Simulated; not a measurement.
# Ti3C2: debugging inputs, part 3 of 3

Aim, for Ti3C2: alter the input in ways that users do by mistake, and trace each outcome to its cause.

DFT PBE, scalar-relativistic, plane waves, PAW. The steps go on from the part before.

The input of step 2, to which the differences refer:

```yaml
crystal:
  lattice:
    - [3.0666049652, 0.0, 0.0]
    - [-1.5333024826, 2.6557578032, 0.0]
    - [0.0, 0.0, 15.11715007]
  atoms:
    - { symbol: Ti, position: [0.33333333, 0.66666667, 0.84387771] }
    - { symbol: Ti, position: [0.66666667, 0.33333333, 0.34387771] }
    - { symbol: Ti, position: [0.66666667, 0.33333333, 0.15612229] }
    - { symbol: Ti, position: [0.33333333, 0.66666667, 0.65612229] }
    - { symbol: Ti, position: [0.0, 0.0, 0.0] }
    - { symbol: Ti, position: [0.0, 0.0, 0.5] }
    - { symbol: C, position: [0.66666667, 0.33333333, 0.91410376] }
    - { symbol: C, position: [0.33333333, 0.66666667, 0.41410376] }
    - { symbol: C, position: [0.66666667, 0.33333333, 0.58589624] }
    - { symbol: C, position: [0.33333333, 0.66666667, 0.08589624] }
basis:
  ecutwfc: 420
kpoints:
  mp_grid: { grid: [12, 12, 4] }
hamiltonian:
  xc: pbe
scf:
  occupations: { method: gaussian, width: 0.1 }
output:
  forces: true
  stress: true
  eigenvalues: true
  populations: true
  write_density: true
  write_potential: true
  elf: true
  volumetric_format: npy
```

### 5 Trial 3: the input is changed

The input, input.yaml:

```yaml
crystal:
  lattice:
    - [3.0666049652, 0.0, 0.0]
    - [-1.5333024826, 2.6557578032, 0.0]
    - [0.0, 0.0, 15.11715007]
  atoms:
    - { symbol: Ti, position: [0.3333333333, 0.6666666667, 0.84387771] }
    - { symbol: Ti, position: [0.6666666667, 0.3333333333, 0.34387771] }
    - { symbol: Ti, position: [0.6666666667, 0.3333333333, 0.15612229] }
    - { symbol: Ti, position: [0.3333333333, 0.6666666667, 0.65612229] }
    - { symbol: Ti, position: [0.0, 0.0, 0.0] }
    - { symbol: Ti, position: [0.0, 0.0, 0.5] }
    - { symbol: C, position: [0.6666666667, 0.3333333333, 0.91410376] }
    - { symbol: C, position: [0.3333333333, 0.6666666667, 0.41410376] }
    - { symbol: C, position: [0.6666666667, 0.3333333333, 0.58589624] }
    - { symbol: C, position: [0.3333333333, 0.6666666667, 0.08589624] }
basis:
  ecutwfc: 50
kpoints:
  mp_grid: { grid: [12, 12, 4] }
hamiltonian:
  xc: pbe
scf:
  occupations: { method: gaussian, width: 0.1 }
  max_iter: 52
output:
  forces: true
  stress: true
  eigenvalues: true
```

Launch:

```bash
> dft run input.yaml --threads 2 --pin off --max-ram 5120MiB --backend cpu --events-out ev --progress --plain --runs-dir out
```

Standard output (excerpt; [...] marks lines left out):

```text
Warning: basis.ecutwfc = 50 eV is below the records' recommended 420 eV, and the density's cutoff is lower with it unless basis.ecutrho_ratio is high enough to keep the records' density cutoff: compare with a run at a higher cutoff
Warning: RAYON_NUM_THREADS=2 ignored (pool sized by the plan → 2); use --threads N
[...]
Pseudopotentials: kind: paw
Pseudopotential: Ti, paw, valence charge 12, recommended cutoff 420 eV (normal), Ti.paw
Pseudopotential: C, paw, valence charge 4, recommended cutoff 420 eV (normal), C.paw
Functional definition: PBE
[...]
  atom   3  Ti     0.00000000    -0.00000000    -5.98880396
  atom   4  Ti     0.00000000     0.00000000    -5.98880396
  atom   5  Ti    -0.00000000    -0.00000000     0.00000000
  atom   6  Ti    -0.00000000     0.00000000     0.00000000
  atom   7  C     -0.00000000     0.00000000     4.44232801
  atom   8  C     -0.00000000     0.00000000     4.44232801
[...]
--- Stress (GPa, compression-positive) ---
    -1977.627005       0.000000       0.000000
        0.000000   -1977.627005      -0.000000
        0.000000      -0.000000   -1986.103160
  P = ⅓ Tr σ = -1980.4524 GPa (-19804.524 kbar)
--- Band table (eV; the first three rows and the last of 57) ---
[...]
```

Run time: 3.1 s. Hardware: 2 threads of Intel Xeon at 2.70GHz, shared host; peak memory 0.35 GiB.

**Diagnosis.** The run finishes without an error. The fault is a cutoff meant in rydberg typed as eV. A bare number is read in eV; 1 Ry is 13.606 eV. It gives an energy at zero smearing 182 eV per atom above the sound run's, a pressure of -1980.5 GPa against 0.7 and a largest force of 5.99 eV/Å against 0.04. The cure is a cutoff in eV, here the recommended one.

### 6 Trial 4: an altered input

The input, input.yaml:

```yaml
crystal:
  lattice:
    - [3.0666049652, 0.0, 0.0]
    - [-1.5333024826, 2.6557578032, 0.0]
    - [0.0, 0.0, 15.11715007]
  atoms:
    - { symbol: Ti, position: [0.3333333333, 0.6666666667, 0.84387771] }
    - { symbol: Ti, position: [0.6666666667, 0.3333333333, 0.34387771] }
    - { symbol: Ti, position: [0.6666666667, 0.3333333333, 0.15612229] }
    - { symbol: Ti, position: [0.3333333333, 0.6666666667, 0.65612229] }
    - { symbol: Ti, position: [0.0, 0.0, 0.0] }
    - { symbol: Ti, position: [0.0, 0.0, 0.5] }
    - { symbol: C, position: [0.6666666667, 0.3333333333, 0.91410376] }
    - { symbol: C, position: [0.3333333333, 0.6666666667, 0.41410376] }
    - { symbol: C, position: [0.6666666667, 0.3333333333, 0.58589624] }
    - { symbol: C, position: [0.3333333333, 0.6666666667, 0.08589624] }
basis:
  ecutwfc: 420
kpoints:
  mp_grid: { grid: [12, 12, 4] }
hamiltonian:
  xc: pbe
scf:
  occupations: { method: gaussian, width: 0.1 }
  max_iterations: 100
output:
  forces: true
  stress: true
  eigenvalues: true
```

Launch:

```bash
> dft run input.yaml --threads 2 --pin off --max-ram 5120MiB --backend cpu --events-out ev --progress --plain --runs-dir out
```

Standard output:

```text
Error: YAML parse error: error: line 25 column 3: unknown field `max_iterations`, expected one of max_iter, algorithm, n_extra_bands, self_checks, convergence, lower_state_search, omitted_lower_state_checks, lower_solution_reach, mixing, occupations, eigensolver, initial_density, exx
  --> <input>:25:3
   |
23 | scf:
24 |   occupations: { method: gaussian, width: 0.1 }
25 |   max_iterations: 100
   |   ^ unknown field `max_iterations`, expected one of max_iter, algorithm, n_extra_bands, self_checks, convergence, lower_state_search, omitted_lower_state_checks, lower_solution_reach, mixing, occupations, eigensolver, initial_density, exx
26 | output:
27 |   forces: true
   |
```

Wall time 0.03 s (2 threads of Intel Xeon at 2.70GHz, shared host); peak memory 0.027 GiB.

What went wrong: The program refused the input before any cycle. The fault is a key that the program doesn't know. The parser takes only the keys that it knows. Remedy: the key removed, its setting being given under the right name.

### 7 Summary of results

What follows sums up all 3 parts.

| quantity | value |
| --- | --- |
| trial 1 | one k-point for a metal: converged, wrong result |
| trial 2 | lattice vectors in bohr read as angstrom: converged, wrong result |
| trial 3 | a cutoff meant in rydberg typed as eV: converged, wrong result |
| trial 4 | a key that the program doesn't know: refused |

In words: Of the 4 altered inputs in this session: 1 refused and 3 finished with a wrong result. Those that finish are the dangerous kind: their numbers look like results, and only the log's warnings or a comparison with a sound run give them away. In some runs cutoff or mesh lie under the advised values, so their numbers carry a basis error.
